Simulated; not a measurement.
# AlGaAs2: other elements on the same sites

The structure type of AlGaAs2 is kept and its elements are changed: Al → In, As → P. Wanted are volume, gap and formation energy of each.

Method: DFT PBE, scalar-relativistic, plane waves, PAW.

1 further run of the same task is left out (set aside as unsound or not needed).

### Step 1. The starting structure

The structure is trigonal, space group R3m (No. 160). Conventional cell: a = 4.057 Å, b = 4.057 Å, c = 19.872 Å, α = 90.00°, β = 90.00°, γ = 120.00°. Al (site symmetry 3m) is surrounded by 4 As at 2.48 Å. Ga (site symmetry 3m) has 4 As at 2.49 Å as nearest neighbours. Around As (site symmetry 3m) lie 1 Al at 2.48 Å and 3 Ga at 2.49 Å. Around As (site symmetry 3m) lie 3 Al at 2.48 Å and 1 Ga at 2.49 Å.

Coordinates:

```cif
data_structure
_symmetry_space_group_name_H-M 'R3m:H'
_symmetry_Int_Tables_number 160
_cell_length_a 4.0572
_cell_length_b 4.0572
_cell_length_c 19.8717
_cell_angle_alpha 90.000
_cell_angle_beta 90.000
_cell_angle_gamma 120.000
_cell_volume 283.28
loop_
_atom_site_label
_atom_site_type_symbol
_atom_site_symmetry_multiplicity
_atom_site_Wyckoff_symbol
_atom_site_fract_x
_atom_site_fract_y
_atom_site_fract_z
_atom_site_occupancy
Al1 Al 3 a 0.00000 0.00000 0.00027 1
Ga1 Ga 3 a 0.33333 0.66667 0.16650 1
As1 As 3 a 0.66667 0.33333 0.20869 1
As2 As 3 a 0.33333 0.66667 0.04121 1
```

It goes back to an entry of the Materials Project, which need not be the stable form.

It is the result of an earlier relaxation at this level (volume 23.61 Å³/atom; gap on the mesh: 0.68 eV).

### Step 2. Swap Al → In, As → P

InGaP2 starts from the relaxed positions of AlGaAs2, with all lengths scaled by 0.996, a guess from tabulated radii.

### Step 3. Quick check of gap, pressure and forces (InGaP2)

Contents of input.yaml:

```yaml
crystal:
  lattice:
    - [2.0202068031, 1.1663669416, 6.596531883]
    - [-2.0202068031, 1.1663669416, 6.596531883]
    - [0.0, -2.3327338832, 6.596531883]
  atoms:
    - { symbol: In, position: [0.9997345872, 0.9997345872, 0.9997345872] }
    - { symbol: Ga, position: [0.5001661657, 0.5001661657, 0.5001661657] }
    - { symbol: P, position: [0.124638629, 0.124638629, 0.124638629] }
    - { symbol: P, position: [0.6254616181, 0.6254616181, 0.6254616181] }
basis:
  ecutwfc: 420
kpoints:
  mp_grid: { grid: [6, 6, 6] }
hamiltonian:
  xc: pbe
scf:
  occupations: { method: gaussian, width: 0.1 }
output:
  forces: true
  stress: true
  eigenvalues: true
```

Launch:

```console
> dft run input.yaml --threads 1 --pin off --max-ram 2560MiB --backend cpu --events-out ev --progress --plain --runs-dir out
```

The log of the run:

```text
[... 36 lines left out ...]
SCF 1 converged in 7 iterations: F = -10893.249604 eV  dr2 = 6.62e-8
SCF converged after 7 iterations
Free energy (F): -10893.249604 eV
Harris-Foulkes:  -10893.249604 eV  (|F-HF|=4.73e-9)
Internal energy: -10893.249604 eV  (E = F + TS)
E sigma→0 (E₀):  -10893.249604 eV
Fermi energy:    7.097599 eV
--- Per-component energies (eV) ---
  E_band       = -120.495753
  E_kinetic    = 498.773290
  E_local      = -3645.389615  (includes V_loc(G=0)·N_el)
  E_nonlocal   = 860.648981
  E_hartree    = 1588.095451
  E_xc         = -406.586185
  E_vxc        = -277.851791  (∫ρ·V_xc dr)
  E_paw        = -7284.392270  (= ΣΔE_a)
  E_vpaw       = -732.874630  (= ΣTr[D̂ρ^β])
  E_aug_tail   = -0.000085  (compensation charges beyond the density's cutoff)
  E_ewald      = -2504.399171
  E_smearing   = -0.000000  (= −TS)
  E_closure    = -0.000000  (closes the sum)
  Σ components = -10893.249604   (vs F -10893.249604, Δ=0.00e0)
--- Forces (eV/Å), atoms counted from 1 ---
  atom   1  In     0.00000000    -0.00000000    -0.10314101
  atom   2  Ga     0.00000000    -0.00000000     0.10634768
  atom   3  P     -0.00000000     0.00000000     1.38684071
  atom   4  P      0.00000000    -0.00000000    -1.39006771
  max |Σ_I F_I| component: 2.03e-5 eV/Å
--- Stress (GPa, compression-positive) ---
        1.901281       0.000000       0.000000
        0.000000       1.901281      -0.000000
        0.000000      -0.000000       1.565513
  P = ⅓ Tr σ = 1.7894 GPa (17.894 kbar)
--- Band table (eV; the first three rows and the last of 32) ---
  k-point 0: bands = ["-7.8025", "-7.7646", "-7.7646", "-7.7106", "-7.7106", "-7.6048", "-7.4948", "-7.4948", "-7.3276", "-7.3276", "-5.0771", "-3.2495", "0.6911", "5.7043", "5.7043", "6.7269", "6.7367", "6.7367", "7.4461", "8.4117", "10.6416", "10.6416"]
  k-point 1: bands = ["-7.8051", "-7.7701", "-7.7588", "-7.7133", "-7.7092", "-7.6044", "-7.5045", "-7.4752", "-7.3381", "-7.3254", "-4.7776", "-3.0627", "0.8537", "4.2266", "4.7963", "5.4119", "6.1806", "6.2632", "8.8277", "9.5706", "10.3151", "11.2711"]
  k-point 2: bands = ["-7.8158", "-7.7786", "-7.7483", "-7.7178", "-7.7052", "-7.6305", "-7.4927", "-7.4418", "-7.3564", "-7.3144", "-3.9616", "-2.6988", "0.9043", "2.5897", "3.1670", "4.9755", "5.1389", "5.3519", "9.0746", "9.6355", "10.5390", "12.1323"]
  k-point 31: bands = ["-7.7941", "-7.7633", "-7.7633", "-7.7094", "-7.7094", "-7.6175", "-7.4968", "-7.4968", "-7.3283", "-7.3283", "-4.4895", "-4.2480", "3.0352", "3.1911", "6.0279", "6.0279", "6.2496", "6.2496", "8.1932", "8.9227", "11.1879", "11.1879"]
```

It took 9.3 s on 1 thread of Intel Xeon Platinum 8259CL at 2.50GHz (Skylake/Cascade Lake), shared host; peak memory 0.42 GiB.

The probe gives pressure 1.8 GPa, largest force 1.39 eV/Å, gap on this mesh 0.71 eV. With stress or forces this large, a rough relaxation on a coarse mesh goes ahead of the careful one.

### Step 4. A loose first relaxation (InGaP2)

Changes to input.yaml since step 3:

```diff
@@ -22 +22,6 @@
   eigenvalues: true
+relax:
+  adjacent_minimum: "off"
+  f_tol: 0.05
+  max_steps: 60
+  cell: { stress_tol: 0.5 }
```

Launch:

```console
> dft run input.yaml --threads 1 --pin off --max-ram 2560MiB --backend cpu --events-out ev --progress --plain --runs-dir out
```

The log of the run:

```text
Warning: RAYON_NUM_THREADS=1 ignored (pool sized by the plan → 1); use --threads N
basis.fft_grid_basis auto: the FFT boxes are laid along the combinations [[1, 0, -1], [0, 1, -1], [0, 0, 1]] of the cell's own vectors, 4.040, 4.040 and 6.997 Å long. The dense box has 30×30×48 points. Along the cell's own vectors, as sized, it would have 48×48×48, 2.56 times as many. Of the 6 symmetry operations that the crystal satisfies within crystal.symmetry.tolerance (time reversal apart; of a slab, those that keep its plane) the dense box along the cell's own vectors carries 6, and the one as laid loses 4 of those. basis.fft_grid_basis: typed keeps the cell's own vectors: state it where this run's energies or levels are differenced outside the engine with another run's, or held beside a run that keeps those vectors.
Engine: dft, x86_64-unknown-linux-gnu
Pseudopotentials: kind: paw
Pseudopotential: In, paw, valence charge 13, recommended cutoff 420 eV (normal), In.paw
Pseudopotential: Ga, paw, valence charge 13, recommended cutoff 420 eV (normal), Ga.paw
Pseudopotential: P, paw, valence charge 5, recommended cutoff 420 eV (normal), P.paw
Functional definition: PBE
  parameter kappa = 0.804
  parameter beta = 0.06672455060314922
  exchange = pbe_x(kappa = kappa, mu = beta*pi^2/3)
  correlation = pbe_c(beta = beta)
Crystal: 4 atoms, lattice volume = 93.261 Å³
Basis set: ecut = 420 eV, 1853 PW (Γ), FFT grids on a1−a3, a2−a3, a3, exchange–correlation on 60×60×96 points (8 copies of the dense FFT grid, shifted against one another)
Bands: 22, of which v1, the nominal top of the filled ones, is band 18 counted from 1 (17 counted from 0)
Symmetry: 6 space group operations
Space group: R3m (ITA 160), of the structure as read, at distance tolerance 4.5e-5 Å
k-points: 32 of 216 (time reversal used)
Non-local potential: In, projectors of the file, l = 0: 2, l = 1: 2, l = 2: 2, l = 3: 2
Non-local potential: Ga, projectors of the file, l = 0: 2, l = 1: 2, l = 2: 3, l = 3: 1
Non-local potential: P, projectors of the file, l = 0: 2, l = 1: 2, l = 2: 2
PAW form: soft (Blöchl's): semilocal exchange-correlation on the pseudo side does not see the compensation charge
PAW one-centre angular grid: In, 590 points (default); XC on 64 Gauss nodes
PAW one-centre angular grid: Ga, 590 points (default); XC on 64 Gauss nodes
PAW one-centre angular grid: P, 110 points (default); XC on 64 Gauss nodes
Initial density: superposition of atomic densities (neutral atoms: chi_scale 0, normalization atom), corrected by the library's trained network
Initial wavefunctions: pseudopotential atomic-orbital guess
Functional: x = pbe(κ = 0.804, μ = 0.2195149727645171), c = pbe(β = 0.06672455060314922)
SCF iter   1: F=—  HF=-10893.254524 eV  |F-HF|=—  |Δ(HF+E_count)|=         —  Δρ=1.64e-3  dr2=5.77e-3  ethr=1.77e-3  ⟨swp⟩=6.2  Hψ=3596  notcnv=0
preconditioner: auto → Resta (q_TF=auto, 2.328 Å⁻¹)  ε∞=3.9  [insulator: Δε(μ)=0.722 eV  Ē_g=13.519 eV  σ=0.100 eV  W_gap=1.00  n_scr=22 (ndim 8)  ℏωp=23.1 eV  f_vac=0.020  D(μ)=0.00/eV (n_scr^D=0)  ε∞_Penn≈3.9]
SCF iter   2: F=—  HF=-10893.249665 eV  |F-HF|=—  |Δ(HF+E_count)|=   4.86e-3  Δρ=9.42e-4  dr2=1.18e-3  ethr=1.60e-5  ⟨swp⟩=2.1  Hψ=1544  notcnv=0
SCF iter   3: F=—  HF=-10893.249527 eV  |F-HF|=—  |Δ(HF+E_count)|=   1.39e-4  Δρ=3.85e-4  dr2=2.70e-4  ethr=3.27e-6  ⟨swp⟩=2.1  Hψ=1230  notcnv=0
SCF iter   4: F=—  HF=-10893.249575 eV  |F-HF|=—  |Δ(HF+E_count)|=   4.86e-5  Δρ=1.85e-4  dr2=4.50e-5  ethr=7.49e-7  ⟨swp⟩=2.0  Hψ=1280  notcnv=0
SCF iter   5: F=—  HF=-10893.249592 eV  |F-HF|=—  |Δ(HF+E_count)|=   1.64e-5  Δρ=8.77e-5  dr2=9.12e-6  ethr=1.25e-7  ⟨swp⟩=2.0  Hψ=1296  notcnv=0
SCF iter   6: F=—  HF=-10893.249603 eV  |F-HF|=—  |Δ(HF+E_count)|=   1.17e-5  Δρ=2.36e-5  dr2=6.82e-7  ethr=2.53e-8  ⟨swp⟩=2.0  Hψ=1298  notcnv=0
SCF iter   7: F=-10893.249604 eV  HF=-10893.249604 eV  |F-HF|=4.71e-9  |Δ(HF+E_count)|=   1.18e-6  Δρ=7.53e-6  dr2=6.62e-8  ethr=2.78e-10  ⟨swp⟩=5.3  Hψ=4091  notcnv=0
SCF 1 converged in 7 iterations: F = -10893.249604 eV  dr2 = 6.62e-8
relax step   1: F+E_penalty+E_count = -10893.24960440 eV  Δ(F+E_penalty+E_count) = +0.000e0 eV  max|allowed force component| = 1.390e0 eV/Å  Δτ_max = 0.0000 Å  P = +1.789 GPa  Ω = 93.261 Å³  (7 SCF iters, dr2 threshold 1.00e-7 eV, accepted)
Crystal: 4 atoms, lattice volume = 95.484 Å³
Basis set: ecut = 420 eV, 1865 PW (Γ), FFT grids on a1−a3, a2−a3, a3, exchange–correlation on 60×60×96 points (8 copies of the dense FFT grid, shifted against one another)
Initial density: handed on by an earlier stage of this run
Initial wavefunctions: those handed on with the density
iter 1 solved again at ethr=1.29e-4 eV; its pass at ethr=3.10e-3 eV (dr2=4.65e-2 eV) is discarded
SCF iter   1: F=—  HF=-10893.399718 eV  |F-HF|=—  |Δ(HF+E_count)|=         —  Δρ=5.92e-3  dr2=4.71e-2  ethr=1.29e-4  ⟨swp⟩=1.6  Hψ=4566  notcnv=0
preconditioner: auto → Resta (q_TF=auto, 2.319 Å⁻¹)  ε∞=3.9  [insulator: Δε(μ)=0.517 eV  Ē_g=13.389 eV  σ=0.100 eV  W_gap=1.00  n_scr=22 (ndim 8)  ℏωp=22.8 eV  f_vac=0.021  D(μ)=0.00/eV (n_scr^D=0)  ε∞_Penn≈3.9]
SCF iter   2: F=—  HF=-10893.392427 eV  |F-HF|=—  |Δ(HF+E_count)|=   7.29e-3  Δρ=3.30e-3  dr2=1.01e-2  ethr=1.29e-4  ⟨swp⟩=2.0  Hψ=845  notcnv=0
SCF iter   3: F=—  HF=-10893.391322 eV  |F-HF|=—  |Δ(HF+E_count)|=   1.10e-3  Δρ=7.18e-4  dr2=6.90e-4  ethr=2.79e-5  ⟨swp⟩=2.0  Hψ=885  notcnv=0
SCF iter   4: F=—  HF=-10893.391364 eV  |F-HF|=—  |Δ(HF+E_count)|=   4.18e-5  Δρ=1.67e-4  dr2=3.96e-5  ethr=1.92e-6  ⟨swp⟩=3.0  Hψ=1416  notcnv=0
SCF iter   5: F=—  HF=-10893.391381 eV  |F-HF|=—  |Δ(HF+E_count)|=   1.73e-5  Δρ=1.02e-4  dr2=9.12e-6  ethr=1.10e-7  ⟨swp⟩=2.0  Hψ=1297  notcnv=0
SCF iter   6: F=—  HF=-10893.391379 eV  |F-HF|=—  |Δ(HF+E_count)|=   2.08e-6  Δρ=3.64e-5  dr2=1.10e-6  ethr=2.53e-8  ⟨swp⟩=2.0  Hψ=1270  notcnv=0
SCF iter   7: F=-10893.391380 eV  HF=-10893.391380 eV  |F-HF|=1.70e-7  |Δ(HF+E_count)|=   5.43e-7  Δρ=1.02e-5  dr2=9.03e-8  ethr=1.11e-9  ⟨swp⟩=8.1  Hψ=3633  notcnv=0
SCF 2 converged in 7 iterations: F = -10893.391380 eV  dr2 = 9.03e-8
relax step   2: F+E_penalty+E_count = -10893.39137978 eV  Δ(F+E_penalty+E_count) = -1.418e-1 eV  max|allowed force component| = 3.923e-1 eV/Å  Δτ_max = 0.1392 Å  P = -0.781 GPa  Ω = 95.484 Å³  energy of the carried Pulay correction = -5.212e-4 eV  (7 SCF iters, dr2 threshold 4.00e-7 eV, accepted)
Crystal: 4 atoms, lattice volume = 94.834 Å³
iter 1 solved again at ethr=7.93e-6 eV; its pass at ethr=3.10e-3 eV (dr2=2.86e-3 eV) is discarded
SCF iter   1: F=—  HF=-10893.408087 eV  |F-HF|=—  |Δ(HF+E_count)|=         —  Δρ=1.83e-3  dr2=2.91e-3  ethr=7.93e-6  ⟨swp⟩=2.7  Hψ=4431  notcnv=0
preconditioner: auto → Resta (q_TF=auto, 2.322 Å⁻¹)  ε∞=3.9  [insulator: Δε(μ)=0.488 eV  Ē_g=13.413 eV  σ=0.100 eV  W_gap=1.00  n_scr=22 (ndim 8)  ℏωp=22.9 eV  f_vac=0.015  D(μ)=0.00/eV (n_scr^D=0)  ε∞_Penn≈3.9]
SCF iter   2: F=—  HF=-10893.407544 eV  |F-HF|=—  |Δ(HF+E_count)|=   5.43e-4  Δρ=1.01e-3  dr2=9.18e-4  ethr=7.93e-6  ⟨swp⟩=1.6  Hψ=733  notcnv=0
SCF iter   3: F=—  HF=-10893.407329 eV  |F-HF|=—  |Δ(HF+E_count)|=   2.15e-4  Δρ=1.38e-4  dr2=3.44e-5  ethr=2.55e-6  ⟨swp⟩=2.0  Hψ=909  notcnv=0
SCF iter   4: F=—  HF=-10893.407324 eV  |F-HF|=—  |Δ(HF+E_count)|=   5.78e-6  Δρ=7.66e-5  dr2=5.56e-6  ethr=9.57e-8  ⟨swp⟩=2.0  Hψ=1305  notcnv=0
SCF iter   5: F=—  HF=-10893.407323 eV  |F-HF|=—  |Δ(HF+E_count)|=   1.03e-6  Δρ=3.70e-5  dr2=1.44e-6  ethr=1.54e-8  ⟨swp⟩=2.0  Hψ=1260  notcnv=0
SCF iter   6: F=-10893.407324 eV  HF=-10893.407323 eV  |F-HF|=1.20e-7  |Δ(HF+E_count)|=   8.97e-7  Δρ=9.62e-6  dr2=9.68e-8  ethr=1.11e-9  ⟨swp⟩=7.6  Hψ=3521  notcnv=0
SCF 3 converged in 6 iterations: F = -10893.407324 eV  dr2 = 9.68e-8
relax step   3: F+E_penalty+E_count = -10893.40732354 eV  Δ(F+E_penalty+E_count) = -1.594e-2 eV  max|allowed force component| = 7.586e-2 eV/Å  Δτ_max = 0.0320 Å  P = -0.203 GPa  Ω = 94.834 Å³  energy of the carried Pulay correction = -3.700e-4 eV  (6 SCF iters, dr2 threshold 4.00e-7 eV, accepted)
Crystal: 4 atoms, lattice volume = 94.571 Å³
iter 1 solved again at ethr=2.55e-7 eV; its pass at ethr=3.10e-3 eV (dr2=9.17e-5 eV) is discarded
SCF iter   1: F=—  HF=-10893.408012 eV  |F-HF|=—  |Δ(HF+E_count)|=         —  Δρ=3.80e-4  dr2=9.19e-5  ethr=2.55e-7  ⟨swp⟩=3.0  Hψ=4244  notcnv=0
preconditioner: auto → Resta (q_TF=auto, 2.323 Å⁻¹)  ε∞=3.9  [insulator: Δε(μ)=0.532 eV  Ē_g=13.426 eV  σ=0.100 eV  W_gap=1.00  n_scr=22 (ndim 8)  ℏωp=22.9 eV  f_vac=0.016  D(μ)=0.00/eV (n_scr^D=0)  ε∞_Penn≈3.9]
SCF iter   2: F=—  HF=-10893.407994 eV  |F-HF|=—  |Δ(HF+E_count)|=   1.86e-5  Δρ=1.97e-4  dr2=2.67e-5  ethr=2.55e-7  ⟨swp⟩=1.5  Hψ=781  notcnv=0
SCF iter   3: F=—  HF=-10893.407991 eV  |F-HF|=—  |Δ(HF+E_count)|=   2.88e-6  Δρ=2.91e-5  dr2=1.23e-6  ethr=7.42e-8  ⟨swp⟩=2.5  Hψ=960  notcnv=0
SCF iter   4: F=-10893.407991 eV  HF=-10893.407991 eV  |F-HF|=8.04e-8  |Δ(HF+E_count)|=   3.13e-7  Δρ=9.17e-6  dr2=9.80e-8  ethr=9.99e-10  ⟨swp⟩=7.7  Hψ=3414  notcnv=0
SCF 4 converged in 4 iterations: F = -10893.407991 eV  dr2 = 9.80e-8
relax step   4: F+E_penalty+E_count = -10893.40799138 eV  Δ(F+E_penalty+E_count) = -6.678e-4 eV  max|allowed force component| = 1.786e-2 eV/Å  Δτ_max = 0.0052 Å  P = -0.014 GPa  Ω = 94.571 Å³  energy of the carried Pulay correction = -3.086e-4 eV  (4 SCF iters, dr2 threshold 3.60e-7 eV, accepted)
Initial wavefunctions: pseudopotential atomic-orbital guess (no wavefunctions were taken with the density)
iter 1 solved again at ethr=7.25e-7 eV; its pass at ethr=3.10e-3 eV (dr2=2.61e-4 eV) is discarded
SCF iter   1: F=—  HF=-10893.407920 eV  |F-HF|=—  |Δ(HF+E_count)|=         —  Δρ=1.33e-4  dr2=5.12e-7  ethr=7.25e-7  ⟨swp⟩=3.0  Hψ=5393  notcnv=0
eigensolver tolerance schedule: the retry pair's looser diagonalisation over-reported the residual by 508.89 of it (diagonalisation noise at 0.14 of the residual, at the tolerance the schedule requests for it); recorded, not acted on — ethr = c·dr2/N_el stays at c = 1.0e-1
preconditioner: auto → Resta (q_TF=auto, 2.323 Å⁻¹)  ε∞=3.9  [insulator: Δε(μ)=0.533 eV  Ē_g=13.427 eV  σ=0.100 eV  W_gap=1.00  n_scr=22 (ndim 8)  ℏωp=22.9 eV  f_vac=0.016  D(μ)=0.00/eV (n_scr^D=0)  ε∞_Penn≈3.9]
SCF iter   2: F=—  HF=-10893.408203 eV  |F-HF|=—  |Δ(HF+E_count)|=   2.83e-4  Δρ=6.78e-5  dr2=1.97e-7  ethr=1.42e-9  ⟨swp⟩=2.4  Hψ=1302  notcnv=0
SCF iter   3: F=—  HF=-10893.408295 eV  |F-HF|=—  |Δ(HF+E_count)|=   9.28e-5  Δρ=1.51e-5  dr2=2.03e-8  ethr=5.48e-10  ⟨swp⟩=2.0  Hψ=1289  notcnv=0
SCF iter   4: F=-10893.408300 eV  HF=-10893.408300 eV  |F-HF|=1.01e-7  |Δ(HF+E_count)|=   4.48e-6  Δρ=2.64e-6  dr2=3.31e-9  ethr=1.11e-11  ⟨swp⟩=5.5  Hψ=3657  notcnv=0
SCF 5 converged in 4 iterations: F = -10893.408300 eV  dr2 = 3.31e-9
relax step   5: F+E_penalty+E_count = -10893.40829998 eV  Δ(F+E_penalty+E_count) = -3.086e-4 eV  max|allowed force component| = 1.787e-2 eV/Å  Δτ_max = 0.0000 Å  P = -0.014 GPa  Ω = 94.571 Å³  stress off target by 1.21e-1 GPa  SCF on the basis re-selected at this cell (its energy is not comparable with the rows above)  (4 SCF iters)
basis re-selected at this cell: Δ(F+E_penalty+E_count) = -3.086e-4 eV, ΔP = -0.000 GPa vs the last step (what re-selecting the basis moved, of the pressure what is left beyond the Pulay correction that the steps carried, after the strain that the cell walked since its last selection, with what the two solves' SCF thresholds leave and, on support functions, any second-order correction that the steps lacked; it is no measure of the basis error at this ecutwfc). This SCF's stress stands 1.21e-1 GPa from its target on what of the cell is left free (relax.cell.stress_tol is 5.00e-1 GPa) and its largest allowed force component is 1.79e-2 eV/Å (relax.f_tol is 5.00e-2 eV/Å): within both
SCF converged after 4 iterations
Free energy (F): -10893.408300 eV
Harris-Foulkes:  -10893.408300 eV  (|F-HF|=1.01e-7)
Internal energy: -10893.408299 eV  (E = F + TS)
E sigma→0 (E₀):  -10893.408300 eV
Entropy (-TS):   -0.000001 eV (-0.000 meV/atom)
Fermi energy:    6.911729 eV
--- Per-component energies (eV) ---
  E_band       = -125.207324
  E_kinetic    = 497.464653
  E_local      = -3666.322102  (includes V_loc(G=0)·N_el)
  E_nonlocal   = 860.382299
  E_hartree    = 1596.502153
  E_xc         = -406.078119
  E_vxc        = -277.176721  (∫ρ·V_xc dr)
  E_paw        = -7284.198836  (= ΣΔE_a)
  E_vpaw       = -732.559880  (= ΣTr[D̂ρ^β])
  E_aug_tail   = -0.000078  (compensation charges beyond the density's cutoff)
  E_ewald      = -2491.158269
  E_smearing   = -0.000001  (= −TS)
  E_closure    = 0.000000  (closes the sum)
  Σ components = -10893.408300   (vs F -10893.408300, Δ=0.00e0)
--- Forces (eV/Å), atoms counted from 1 ---
  atom   1  In     0.00000000    -0.00000000     0.01132315
  atom   2  Ga     0.00000000    -0.00000000     0.01405343
  atom   3  P     -0.00000000     0.00000000    -0.00750653
  atom   4  P     -0.00000000     0.00000000    -0.01787473
  max |Σ_I F_I| component: 4.67e-6 eV/Å
--- Stress (GPa, compression-positive) ---
        0.039335       0.000000       0.000000
        0.000000       0.039335      -0.000000
        0.000000      -0.000000      -0.120751
  P = ⅓ Tr σ = -0.0140 GPa (-0.140 kbar)
--- Band table (eV; the first three rows and the last of 32) ---
  k-point 0: bands = ["-8.0574", "-8.0001", "-8.0001", "-7.9424", "-7.9424", "-7.5747", "-7.5183", "-7.5183", "-7.3796", "-7.3796", "-5.1577", "-3.3765", "0.5563", "5.4772", "5.4772", "6.4453", "6.6393", "6.6393", "7.1718", "8.2449", "10.4464", "10.4464"]
  k-point 1: bands = ["-8.0553", "-8.0077", "-7.9938", "-7.9452", "-7.9414", "-7.5883", "-7.5168", "-7.5016", "-7.3891", "-7.3772", "-4.8682", "-3.1899", "0.7105", "3.9523", "4.7720", "5.1768", "6.0669", "6.1291", "8.5807", "9.3136", "10.1540", "11.0120"]
  k-point 2: bands = ["-8.0562", "-8.0185", "-7.9827", "-7.9502", "-7.9381", "-7.6354", "-7.4927", "-7.4743", "-7.4043", "-7.3656", "-4.0826", "-2.8311", "0.7392", "2.4740", "3.0840", "4.7127", "4.9650", "5.3726", "8.7732", "9.6042", "10.3251", "11.8588"]
  k-point 31: bands = ["-8.0553", "-7.9994", "-7.9994", "-7.9418", "-7.9418", "-7.5804", "-7.5193", "-7.5193", "-7.3800", "-7.3800", "-4.6188", "-4.3091", "2.7619", "3.0892", "5.6852", "5.6852", "6.2717", "6.2717", "7.7720", "8.9724", "10.9143", "10.9143"]
--- Relaxed structure (4 steps of the walk, 4 accepted, 1 SCFs on fresh bases) ---
  F+E_penalty+E_count = -10893.40829998 eV   max|allowed force component| = 1.787e-2 eV/Å   (the final SCF, on the basis selected at the relaxed cell)
  cell:  # Å, volume = 94.5707 Å³
    - [2.0268835760686645, 1.1702217782592752, 6.645204428379862]
    - [-2.0268835760686645, 1.1702217782592752, 6.645204428379862]
    - [-2.988263516725186e-33, -2.340443556518549, 6.645204428379862]
  atoms:
    - { symbol: In, position: [1.00047809436128, 1.00047809436128, 1.00047809436128] }
    - { symbol: Ga, position: [0.5001742383401051, 0.5001742383401051, 0.500174238340105] }
    - { symbol: P, position: [0.12979141109260342, 0.12979141109260342, 0.12979141109260342] }
    - { symbol: P, position: [0.6195572562060114, 0.6195572562060114, 0.6195572562060114] }
```

Wall time 39 s (1 thread of Intel Xeon Platinum 8259CL at 2.50GHz (Skylake/Cascade Lake), shared host); peak memory 0.44 GiB.

Relaxation path:

```
step  E - E(step 1) (eV/cell)  largest force component (eV/Å)  pressure (GPa)  volume (Å³)
   1                   0.0000                          1.3901            1.79        93.26
   2                  -0.1418                          0.3923           -0.78        95.48
   3                  -0.1577                          0.0759           -0.20        94.83
   4                  -0.1584                          0.0179           -0.01        94.57
   5                  -0.1587                          0.0179           -0.01        94.57
```

Step 1 is the start. Step 5 repeats the geometry before it on a plane-wave basis chosen anew for that cell, so its energy need not be comparable with the rows above.

Lengths and angles in the start's conventional setting:

|  | before | after | change |
| --- | --- | --- | --- |
| a (Å) | 4.040 | 4.054 | +0.3 % |
| b (Å) | 4.040 | 4.054 | +0.3 % |
| c (Å) | 19.790 | 19.936 | +0.7 % |
| volume (Å³/atom) | 23.32 | 23.64 | +1.4 % |
| shortest distance (Å) | 2.469 | 2.380 | -3.6 % |
| space group (0.01 Å) | R3m | R3m | same |

The run keeps the 6 symmetry operations of the start, so it could not have lowered the symmetry.

[end of part 1 of 2]
